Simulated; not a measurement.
**The first electron to leave Sn⁴⁺**

Aim: remove one electron from each of the outer sub-shells of Sn⁴⁺ ([Kr] 4d10) in turn, let the ion relax, and find the cheapest removal. The parent's configuration is the lowest that an earlier search found at this level.

The numbers are computed with a radial shooting solver on a logarithmic mesh, Libxc functionals (scalar-relativistic Kohn-Sham, LDA (Slater exchange, Perdew-Wang correlation), spin-polarised, spherical densities, finite nucleus; open shells are filled with parallel spins first), except any that are marked as measured or tabulated.

1 further run of the same task is left out (set aside as unsound or not needed).

**What was measured.**

NIST reports: ionisation energy of Sn⁴⁺ 77.03 ± 0.04 eV.

The results are compared with them further down.

### Step 1. The system

| Item | Value |
| --- | --- |
| element | tin (Z = 50) |
| charge | +4 |
| electrons | 46 |
| configuration | [Kr] 4d10 |
| nuclear rms radius | 4.6519 fm |

Outer shells as boxes (Hund's rule):

Sn⁴⁺
```
[Kr] core
4d [↑↓][↑↓][↑↓][↑↓][↑↓]
```

In the logs a row gives level, spin channel, occupation and eigenvalue; Etot, Ekin, Encl (electron-nucleus), Eh (Hartree) and Exc are energies, all in hartree; err is the last residual, it the number of iterations.

### Step 2. The parent, Sn⁴⁺

From an earlier run at this level the parent has E = -6168.239179 hartree and these outer levels (eV):

```csv
level,occupation,energy (eV)
2s,2,-4418.6
2p,6,-3973.6
3s,2,-886.69
3p,6,-741.22
3d,10,-516.51
4s,2,-176.22
4p,6,-132.07
4d,10,-67.907
```

### Step 3. Remove 4d: [Kr] 4d9

Input:

```text
Z 50
configuration [Kr] 4d9
relativity scalar-relativistic
functional lda,pw
spin polarised
nucleus finite rms 4.6519 fm
c 137.035999084
```

What it wrote:

```text
1s      1   1.0000       -1067.33051907
2s      1   1.0000        -163.19406185
2p      1   3.0000        -146.84005443
3s      1   1.0000         -33.38266084
3p      1   3.0000         -28.03721999
3d      1   5.0000         -19.78295033
4s      1   1.0000          -7.23613267
4p      1   3.0000          -5.60100858
4d      1   5.0000          -3.20430772
1s      2   1.0000       -1067.33023802
2s      2   1.0000        -163.18397662
2p      2   3.0000        -146.83200166
3s      2   1.0000         -33.37573056
3p      2   3.0000         -28.02974705
3d      2   5.0000         -19.77313671
4s      2   1.0000          -7.20345574
4p      2   3.0000          -5.56833024
4d      2   4.0000          -3.17332670
Etot -6165.40841804314
Ekin 6435.424728749655
Encl -14808.7435402307
Eh 2365.3229108273754
Exc -157.41251738947005
err 1.4096818473281758e-09
it 15
```

E − E(parent) = 77.029 eV.

### Step 4. Remove 4p: [Ar] 3d10 4s2 4p5 4d10

Changes since step 3:

```diff
@@ -1,3 +1,3 @@
 Z 50
-configuration [Kr] 4d9
+configuration [Ar] 3d10 4s2 4p5 4d10
 relativity scalar-relativistic
```

What it wrote:

```text
1s      1   1.0000       -1067.48585056
2s      1   1.0000        -163.28179109
2p      1   3.0000        -146.93623705
3s      1   1.0000         -33.47041352
3p      1   3.0000         -28.12555548
3d      1   5.0000         -19.86689678
4s      1   1.0000          -7.29210436
4p      1   3.0000          -5.65169615
4d      1   5.0000          -3.24306013
1s      2   1.0000       -1067.47416291
2s      2   1.0000        -163.27365849
2p      2   3.0000        -146.92537365
3s      2   1.0000         -33.45801701
3p      2   3.0000         -28.11206062
3d      2   5.0000         -19.85356313
4s      2   1.0000          -7.25022706
4p      2   2.0000          -5.61193850
4d      2   5.0000          -3.21004800
Etot -6163.011892496558
Ekin 6432.879222334337
Encl -14800.628260089059
Eh 2362.00576969764
Exc -157.26862443947624
err 3.981736063002461e-09
it 14
```

E − E(parent) = 142.24 eV.

### Step 5. Remove 4s: [Ar] 3d10 4s1 4p6 4d10

Input:

```text
Z 50
configuration [Ar] 3d10 4s1 4p6 4d10
relativity scalar-relativistic
functional lda,pw
spin polarised
nucleus finite rms 4.6519 fm
c 137.035999084
```

What it wrote:

```text
1s      1   1.0000       -1067.51897194
2s      1   1.0000        -163.31825941
2p      1   3.0000        -146.96874317
3s      1   1.0000         -33.51097761
3p      1   3.0000         -28.16530805
3d      1   5.0000         -19.90675897
4s      1   1.0000          -7.31341737
4p      1   3.0000          -5.67006054
4d      1   5.0000          -3.25627664
1s      2   1.0000       -1067.50360216
2s      2   1.0000        -163.30727135
2p      2   3.0000        -146.95794733
3s      2   1.0000         -33.49546845
3p      2   3.0000         -28.14936043
3d      2   5.0000         -19.89111052
4s      2   0.0000          -7.26780390
4p      2   3.0000          -5.62801779
4d      2   5.0000          -3.22303045
Etot -6161.372743199063
Ekin 6430.896280103145
Encl -14795.757041017074
Eh 2360.7098492554483
Exc -157.22183154058214
err 4.330929299320719e-09
it 14
```

E − E(parent) = 186.85 eV.

### Step 6. Remove 3d: [Ar] 3d9 4s2 4p6 4d10

Input:

```text
Z 50
configuration [Ar] 3d9 4s2 4p6 4d10
relativity scalar-relativistic
functional lda,pw
spin polarised
nucleus finite rms 4.6519 fm
c 137.035999084
```

What it wrote:

```text
1s      1   1.0000       -1068.66796552
2s      1   1.0000        -164.59625430
2p      1   3.0000        -148.24071881
3s      1   1.0000         -34.30499375
3p      1   3.0000         -28.96510151
3d      1   5.0000         -20.79691579
4s      1   1.0000          -7.40728571
4p      1   3.0000          -5.74582439
4d      1   5.0000          -3.30547161
1s      2   1.0000       -1068.66541090
2s      2   1.0000        -164.51454186
2p      2   3.0000        -148.17655331
3s      2   1.0000         -34.21215130
3p      2   3.0000         -28.87180011
3d      2   4.0000         -20.68989060
4s      2   1.0000          -7.39134828
4p      2   3.0000          -5.73207059
4d      2   5.0000          -3.29491872
Etot -6148.424896883024
Ekin 6418.643190244563
Encl -14743.662199665727
Eh 2332.645120222658
Exc -156.051007684518
err 2.1785225219681643e-09
it 15
```

E − E(parent) = 539.17 eV.

### Step 7. Ion rearranged (move 4d to 5s after a removal): [Kr] 4d8 5s1

Input:

```text
Z 50
configuration [Kr] 4d8 5s1
relativity scalar-relativistic
functional lda,pw
spin polarised
nucleus finite rms 4.6519 fm
c 137.035999084
```

What it wrote:

```text
1s      1   1.0000       -1067.62469484
2s      1   1.0000        -163.51171293
2p      1   3.0000        -147.15576685
3s      1   1.0000         -33.68162215
3p      1   3.0000         -28.33658668
3d      1   5.0000         -20.08680182
4s      1   1.0000          -7.50041919
4p      1   3.0000          -5.85471638
4d      1   5.0000          -3.43244895
5s      1   1.0000          -2.33768542
1s      2   1.0000       -1067.62131197
2s      2   1.0000        -163.48913772
2p      2   3.0000        -147.13739699
3s      2   1.0000         -33.66473755
3p      2   3.0000         -28.31853414
3d      2   5.0000         -20.06405331
4s      2   1.0000          -7.42649403
4p      2   3.0000          -5.77953646
4d      2   3.0000          -3.35518010
5s      2   0.0000          -2.26275467
Etot -6164.422324998953
Ekin 6434.590892164513
Encl -14795.095080454566
Eh 2353.074714324035
Exc -156.99285103293454
err 1.7253148803512094e-09
it 15
```

E − E(parent) = 103.86 eV.

### Step 8. Ion rearranged (move 4d to 5p after a removal): [Kr] 4d8 5p1

Changes since step 7:

```diff
@@ -1,3 +1,3 @@
 Z 50
-configuration [Kr] 4d8 5s1
+configuration [Kr] 4d8 5p1
 relativity scalar-relativistic
```

What it wrote:

```text
1s      1   1.0000       -1067.66835933
2s      1   1.0000        -163.55569250
2p      1   3.0000        -147.19956893
3s      1   1.0000         -33.72662123
3p      1   3.0000         -28.38157166
3d      1   5.0000         -20.13178880
4s      1   1.0000          -7.54382880
4p      1   3.0000          -5.89730730
4d      1   5.0000          -3.47227810
5p      1   1.0000          -1.92918629
1s      2   1.0000       -1067.66573058
2s      2   1.0000        -163.53353096
2p      2   3.0000        -147.18111145
3s      2   1.0000         -33.71023697
3p      2   3.0000         -28.36388403
3d      2   5.0000         -20.10933717
4s      2   1.0000          -7.47083209
4p      2   3.0000          -5.82355092
4d      2   3.0000          -3.39771958
5p      2   0.0000          -1.85840048
Etot -6163.987766774701
Ekin 6434.092272394912
Encl -14792.254937535288
Eh 2351.101567628927
Exc -156.92666926325208
err 1.983459070378736e-09
it 14
```

E − E(parent) = 115.69 eV.

### Step 9. All runs together

| case | final configuration | Δ-SCF (eV) | −ε of the level emptied (eV) |
| --- | --- | --- | --- |
| remove 4d | [Kr] 4d9 | 77.029 | 67.907 |
| ion rearranged (move 4d to 5s after a removal) | [Kr] 4d8 5s1 | 103.86 | - |
| ion rearranged (move 4d to 5p after a removal) | [Kr] 4d8 5p1 | 115.69 | - |
| remove 4p | [Ar] 3d10 4s2 4p5 4d10 | 142.24 | 132.07 |
| remove 4s | [Ar] 3d10 4s1 4p6 4d10 | 186.85 | 176.22 |
| remove 3d | [Ar] 3d9 4s2 4p6 4d10 | 539.17 | 516.51 |

**Reading.** The 4d electron leaves first, at 77.029 eV; the next cheapest, 4p, costs 142.24 eV. 4d is also the highest occupied level of the parent. NIST lists 77.03 eV (measured), between the same two configurations. Open shells are spherical and high-spin; term and fine-structure splittings are not resolved. Spin-orbit splitting is averaged out at the scalar-relativistic level.

Time and hardware: 7 timed runs behind this needed 0.26 to 0.34 s of wall time each (median 0.29 s), on one thread (processor not recorded).
